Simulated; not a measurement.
# AgNO3: maximally localised Wannier functions, part 2 of 4

Where do the localised orbitals of AgNO3 sit, how far are they spread, and how do the settings change that? The runs, in order: PBE, anion s p, 4×4×4; PBE, anion s p, 6×6×6; PBE, anion p, 4×4×4; PBE, metal d and anion p, 4×4×4; PBE, metal d, 4×4×4; r2SCAN, anion s p, 4×4×4; r2SCAN, metal d, 4×4×4 (level, trial orbitals, Wannier mesh).

Plane waves, PAW. Earlier steps stand in the parts before.

## (4) PBE, anion p, 4×4×4

The input, input.yaml:

```yaml
crystal:
  lattice:
    - [2.5291444874, 1.4602022506, 2.6541125403]
    - [-2.5291444874, 1.4602022506, 2.6541125403]
    - [0.0, -2.9204045013, 2.6541125403]
  atoms:
    - { symbol: Ag, position: [0.0074213191, 0.0074213191, 0.0074213191] }
    - { symbol: "N", position: [0.4246704701, 0.4246704701, 0.4246704701] }
    - { symbol: O, position: [0.5653505774, 0.135807056, 0.5653505774] }
    - { symbol: O, position: [0.5653505774, 0.5653505774, 0.135807056] }
    - { symbol: O, position: [0.135807056, 0.5653505774, 0.5653505774] }
kpoints:
  mp_grid: { grid: [6, 6, 6] }
  band_path:
    path:
      - [[0.0, 0.0, 0.0], [0.5, 0.5, 0.5], [0.6315449783052, 0.3684550216948, 0.5]]
      - [[0.5, -0.3684550216948, 0.3684550216948], [0.5, 3.110130166434e-17, -4.238194796365e-18], [0.0, 0.0, 0.0], [0.4342275108474, -0.4342275108474, 2.179754649126e-17]]
      - [[0.5657724891526, 1.530510296742e-17, 0.4342275108474], [0.5, 1.530510296742e-17, 0.5], [0.0, 0.0, 0.0]]
    npoints: 10
hamiltonian:
  xc: pbe
scf:
  occupations: { method: fixed }
  n_extra_bands: 6
output:
  forces: false
  stress: false
  eigenvalues: true
  wannier:
    kmesh: [4, 4, 4]
    projections: [{ species: O, l: p, shell: 2 }, { species: "N", l: p, shell: 2 }]
    minimise: true
    write_hr: true
    conv_tol: 1.0e-08
    max_iter: 3000
```

The run is started by

```console
$ dft run input.yaml --threads 2 --pin off --max-ram 20275MiB --backend cpu --events-out ev --progress --plain --runs-dir out
```

Log:

```text
scf.n_extra_bands = 6 over 21 filled bands (N_el = 42.0): the run solves 27 bands
Engine: dft, x86_64-unknown-linux-gnu
Pseudopotentials: kind: paw
Pseudopotential: Ag, paw, valence charge 19, recommended cutoff 420 eV (normal), Ag.paw
Pseudopotential: N, paw, valence charge 5, recommended cutoff 420 eV (normal), N.paw
Pseudopotential: O, paw, valence charge 6, recommended cutoff 420 eV (normal), O.paw
Functional definition: PBE
  parameter kappa = 0.804
  parameter beta = 0.06672455060314922
  exchange = pbe_x(kappa = kappa, mu = beta*pi^2/3)
  correlation = pbe_c(beta = beta)
Crystal: 5 atoms, lattice volume = 58.811 Å³
Basis set: ecut = 420 eV, 1167 PW (Γ)
Bands: 27, of which v1, the nominal top of the filled ones, is band 21 counted from 1 (20 counted from 0)
Symmetry: 6 space group operations
Space group: R3m (ITA 160), of the structure as read, at distance tolerance 3.9e-5 Å
k-points: 32 of 216 (time reversal used)
Non-local potential: Ag, projectors of the file, l = 0: 3, l = 1: 2, l = 2: 2, l = 3: 1
Non-local potential: N, projectors of the file, l = 0: 2, l = 1: 2, l = 2: 1
Non-local potential: O, projectors of the file, l = 0: 2, l = 1: 2, l = 2: 1
PAW form: soft (Blöchl's): semilocal exchange-correlation on the pseudo side does not see the compensation charge
PAW one-centre angular grid: Ag, 590 points (default); XC on 64 Gauss nodes
PAW one-centre angular grid: N, 110 points (default); XC on 64 Gauss nodes
PAW one-centre angular grid: O, 110 points (default); XC on 64 Gauss nodes
Initial density: superposition of atomic densities (neutral atoms: chi_scale 0, normalization atom), corrected by the library's trained network
Initial wavefunctions: pseudopotential atomic-orbital guess
Functional: x = pbe(κ = 0.804, μ = 0.2195149727645171), c = pbe(β = 0.06672455060314922)
SCF iter   1: F=—  HF=-9670.464198 eV  |F-HF|=—  |Δ(HF+E_count)|=         —  Δρ=3.05e-3  dr2=1.89e-3  ethr=1.77e-3  ⟨swp⟩=4.2  Hψ=3046  notcnv=0  defer=120
preconditioner: auto → Resta (q_TF=auto, 2.579 Å⁻¹)  ε∞=4.6  [insulator: Δε(μ)=1.540 eV  Ē_g=14.874 eV  n_scr=20 (ndim 8)  ℏωp=28.2 eV  f_vac=0.055  ε∞_Penn≈4.6]
SCF iter   2: F=—  HF=-9670.466866 eV  |F-HF|=—  |Δ(HF+E_count)|=   2.67e-3  Δρ=1.49e-3  dr2=3.89e-4  ethr=4.50e-6  ⟨swp⟩=2.0  Hψ=1728  notcnv=0  defer=128
SCF iter   3: F=—  HF=-9670.467454 eV  |F-HF|=—  |Δ(HF+E_count)|=   5.88e-4  Δρ=4.24e-4  dr2=6.36e-5  ethr=9.25e-7  ⟨swp⟩=2.0  Hψ=1391  notcnv=0  defer=128
SCF iter   4: F=—  HF=-9670.467484 eV  |F-HF|=—  |Δ(HF+E_count)|=   3.04e-5  Δρ=1.23e-4  dr2=7.54e-6  ethr=1.51e-7  ⟨swp⟩=2.1  Hψ=1156  notcnv=0  defer=79
SCF iter   5: F=—  HF=-9670.467488 eV  |F-HF|=—  |Δ(HF+E_count)|=   3.93e-6  Δρ=4.98e-5  dr2=1.63e-6  ethr=1.80e-8  ⟨swp⟩=2.9  Hψ=1463  notcnv=0  defer=83
SCF iter   6: F=—  HF=-9670.467489 eV  |F-HF|=—  |Δ(HF+E_count)|=   6.10e-7  Δρ=1.82e-5  dr2=1.66e-7  ethr=3.88e-9  ⟨swp⟩=2.0  Hψ=1292  notcnv=0  defer=88
SCF iter   7: F=-9670.467489 eV  HF=-9670.467489 eV  |F-HF|=1.06e-8  |Δ(HF+E_count)|=   9.79e-8  Δρ=5.69e-6  dr2=2.03e-8  ethr=2.38e-10  ⟨swp⟩=7.6  Hψ=2672  notcnv=0
SCF 1 converged in 7 iterations: F = -9670.467489 eV  dr2 = 2.03e-8
NSCF: frozen V_eff on 73 k-points
NSCF: frozen V_eff on 16 k-points
the Wannier pass solved 16 of the 64 points of its mesh, and has the states at the others by symmetry: states obtained by the crystal's operations at points that were solved too leave a residual of 5.79e-13 eV (read by the count's bands and the next), within 1.11e-5 eV
NSCF: frozen V_eff on 16 k-points
the Wannier pass solved 16 of the 64 points of its mesh, and has the states at the others by symmetry: states obtained by the crystal's operations at points that were solved too leave a residual of 3.85e-13 eV (read by the count's bands and the next), within 1.11e-5 eV
SCF converged after 7 iterations
Free energy (F): -9670.467489 eV
Harris-Foulkes:  -9670.467489 eV  (|F-HF|=1.06e-8)
Internal energy: -9670.467489 eV  (E = F + TS)
E sigma→0 (E₀):  -9670.467489 eV
Fermi energy:    6.872262 eV
--- Per-component energies (eV) ---
  E_band       = -453.620249
  E_kinetic    = 1185.035942
  E_local      = -4259.165571  (includes V_loc(G=0)·N_el)
  E_nonlocal   = 275.710067
  E_hartree    = 1737.287932
  E_xc         = -460.409998
  E_vxc        = -585.688380  (∫ρ·V_xc dr)
  E_paw        = -4507.542554  (= ΣΔE_a)
  E_vpaw       = -544.091107  (= ΣTr[D̂ρ^β])
  E_aug_tail   = 0.007631  (compensation charges beyond the density's cutoff)
  E_ewald      = -3641.390937
  E_smearing   = -0.000000  (= −TS)
  E_closure    = -0.000000  (closes the sum)
  Σ components = -9670.467489   (vs F -9670.467489, Δ=0.00e0)
--- Band table (eV; the first three rows and the last of 32) ---
  k-point 0: bands = ["-82.1879", "-45.7984", "-45.7079", "-45.7079", "-19.7824", "-14.0730", "-14.0730", "-4.1157", "-1.2951", "-1.1483", "-1.1483", "3.5124", "3.5124", "3.8429", "3.8429", "5.2198", "5.3329", "5.3329", "5.8994", "6.0670", "6.0670", "9.0849", "9.9719", "14.2729", "18.1181", "18.1181", "18.6440"]
  k-point 1: bands = ["-82.1879", "-45.7985", "-45.7081", "-45.7079", "-19.7673", "-14.1135", "-14.0714", "-3.9567", "-1.4415", "-1.1413", "-1.1053", "3.3725", "3.4175", "3.7781", "3.8975", "4.9403", "5.1979", "5.3849", "5.9856", "6.0138", "6.3765", "9.3751", "10.2086", "14.3758", "16.8670", "18.3130", "18.3148"]
  k-point 2: bands = ["-82.1879", "-45.7988", "-45.7085", "-45.7079", "-19.7367", "-14.1941", "-14.0681", "-3.5824", "-1.6894", "-1.2260", "-1.0155", "2.9686", "3.2111", "3.8916", "3.9623", "4.4360", "5.2504", "5.4832", "5.8249", "6.1315", "6.7389", "9.7212", "11.0596", "14.0667", "16.0959", "18.1704", "18.7642"]
  k-point 31: bands = ["-82.1878", "-45.8000", "-45.7088", "-45.7088", "-19.6569", "-14.1802", "-14.1802", "-3.7879", "-2.2424", "-1.1918", "-1.1918", "3.2771", "3.2771", "4.4528", "4.4528", "5.3623", "5.6665", "5.6665", "6.1052", "6.1052", "6.1742", "8.4235", "11.8308", "14.2621", "16.2388", "16.5113", "16.5113"]
Wannier search: line search 1 of at most 3000: gauge-dependent spread (as the search counts it) 1.6394041 Å², largest recent change 1.4e0 Å² and fall left 7.9e-3 Å² against conv_tol 1.0e-8 Å², 0 stops escaped
WARN: <dir> 44 periodic images of 44 elements of H(R) lie 4.88e-4 to 1.95e-3 Å beyond their element's nearest image, near the 9.77e-4 Å window within which an element is shared among its images; whether they share it moves the interpolated H(k) by 1.7e-2 eV (Frobenius norm, root mean square over the Brillouin zone); at the model's own mesh points H(k) does not change
```

Run time: 5 s. Hardware: 2 threads of AMD EPYC 7R13 (Zen 3), shared host; peak memory 0.57 GiB.

wannier.win names the bands that the functions span: 6-7, 9-11, combinations of 8-23 (counted from 1; 21 are filled). Combinations are drawn from entangled bands, so such a model needn't follow any one band.

The head of wannier.spreads.toml:

```toml
omega_i_ang2 = 10.204517154819044
omega_d_ang2 = 0.00789743925916384
omega_od_ang2 = 1.1832989727813557
omega_total_ang2 = 11.395713566859563
least_projectability = 0.35856968361722075
# wannier90.x and postw90.x on this run's .mmn sum over other b-vectors or weights: another spread, other centres, another Hall conductivity
b_vectors_match_mmn = false
n_iter = 43
converged = true
rejected_fitted_steps = 1
```

The functions (centres in Å, on-site energies from the top of the filled bands):

```
 n       x       y      z  spread (Å²)  on-site (eV)  nearest atoms  distance (Å)
 1   1.165  -0.673  3.684        0.993        -5.836             O3          0.34
 2   1.210  -0.432  3.206        0.964        -5.479             O3          0.28
 3   0.980  -0.832  3.205        0.963        -5.473             O3          0.28
 4   0.001   1.345  3.686        0.992        -5.877             O4          0.34
 5  -0.239   1.260  3.206        0.969        -5.564             O4          0.29
 6   0.233   1.268  3.201        0.960        -5.494             O4          0.28
 7  -1.164  -0.673  3.686        0.992        -5.873             O5          0.34
 8  -1.211  -0.423  3.207        0.969        -5.562             O5          0.28
 9  -0.983  -0.835  3.201        0.960        -5.485             O5          0.28
10   0.000   0.000  3.426        1.060        -3.469             N2          0.05
11  -0.137  -0.269  3.381        0.787       -17.000             N2          0.30
12   0.142   0.266  3.382        0.787       -16.992             N2          0.30
```

The largest hoppings ⟨m, 0|H|n, R⟩, one of each Hermitian pair (signs follow the phases of the functions):

```
m   n      R  distance (Å)  t (eV)
8  11  0 0 0          1.10  -3.363
5  12  0 0 0          1.08   3.323
2  11  0 0 0          1.37  -3.142
3  12  0 0 0          1.39  -3.074
4   5  0 0 0          0.54   2.832
7   8  0 0 0          0.54   2.825
4   6  0 0 0          0.54  -2.818
7   9  0 0 0          0.54   2.809
```

Interpolated bands at the corners of the path, eV from the top of the filled bands (the lowest 4 left out):

```
point     e5     e6     e7     e8     e9    e10    e11   e12
    Γ  -8.02  -8.02  -3.33  -3.33  -2.88  -2.88  -0.97  3.10
    T  -8.06  -8.06  -3.50  -3.50  -2.27  -2.27  -0.70  1.56
  H_2  -8.23  -7.97  -3.86  -3.41  -2.47  -2.31  -0.58  2.07
  H_0  -8.23  -7.96  -3.87  -3.42  -2.47  -2.31  -0.58  2.07
    L  -8.16  -7.84  -4.12  -3.21  -2.98  -2.78  -0.65  2.98
    Γ  -8.02  -8.02  -3.33  -3.33  -2.88  -2.88  -0.97  3.10
  S_0  -8.45  -7.78  -4.08  -3.44  -3.07  -2.39  -0.99  2.91
  S_2  -8.45  -7.78  -4.08  -3.44  -3.07  -2.39  -0.99  2.91
    F  -8.45  -7.80  -4.09  -3.33  -3.14  -2.30  -1.00  2.87
    Γ  -8.02  -8.02  -3.33  -3.33  -2.88  -2.88  -0.97  3.10
```

Along the path each interpolated band stays within 0.01, 0.01, 0.06, 0.01, 0.01, 0.01, 0.27, 0.27, 0.15, 0.22, 0.22, 0.66 eV of the nearest computed level, from the lowest band up.

[end of part 2 of 4]
